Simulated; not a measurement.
# Ta4C3: energy landscapes, part 4 of 4

This session takes Ta4C3 and sets out to disturb the structure and relax it again.

DFT PBEsol, scalar-relativistic, plane waves, PAW. Earlier steps stand in the parts before.

### 9 Outcome

What follows sums up all 4 parts. Changes of volume or cell count from the first structure of part 1.

| quantity | value |
| --- | --- |
| cost of the disturbance (symmetry broken, then relaxed, step 3) | 219.9 meV/atom |
| end of the relaxation, from the reference (symmetry broken, then relaxed, step 3) | -0.0 meV/atom |
| final space group (symmetry broken, then relaxed, step 3) | Pm-3m (tolerance 0.05 Å; reference Pm-3m) |
| volume change (symmetry broken, then relaxed, step 3) | +0.03 % |
| cost of the disturbance (test of stability by relaxation, step 6) | 2136.5 meV/atom |
| end of the relaxation, from the reference (test of stability by relaxation, step 6) | -0.0 meV/atom |
| final space group (test of stability by relaxation, step 6) | Pm-3m (tolerance 0.05 Å; reference Pm-3m) |
| volume change (test of stability by relaxation, step 6) | +0.01 % |

**Reading.** Symmetry broken, then relaxed, step 3: it comes back to the reference (within 1.5 meV/atom), so the structure resists this disturbance. Test of stability by relaxation, step 6: the relaxation returns to the undisturbed structure, within 1.5 meV/atom: a sign of a true local minimum against this disturbance. Spin-orbit coupling is left out for Ta. Where forces pass 15 eV/Å atoms stand far too close, the PAW spheres overlap strongly and those numbers are rough.

Wall times with 7 atoms in the input, where recorded: PBEsol single point (3 runs), 3 to 53 s each; PBEsol cell relaxation (3 runs), 23 s to 7.6 min each. They ran on 2 threads of Intel Xeon Platinum 8259CL (Skylake/Cascade Lake) or Intel Xeon Platinum 8488C (Sapphire Rapids). Launch command: `dft run input.yaml --threads 2 --pin off --max-ram 5120MiB --backend cpu --events-out ev --progress --plain --runs-dir out`. This isn't a like-for-like benchmark. The hosts were shared with other jobs. The program was a development build.
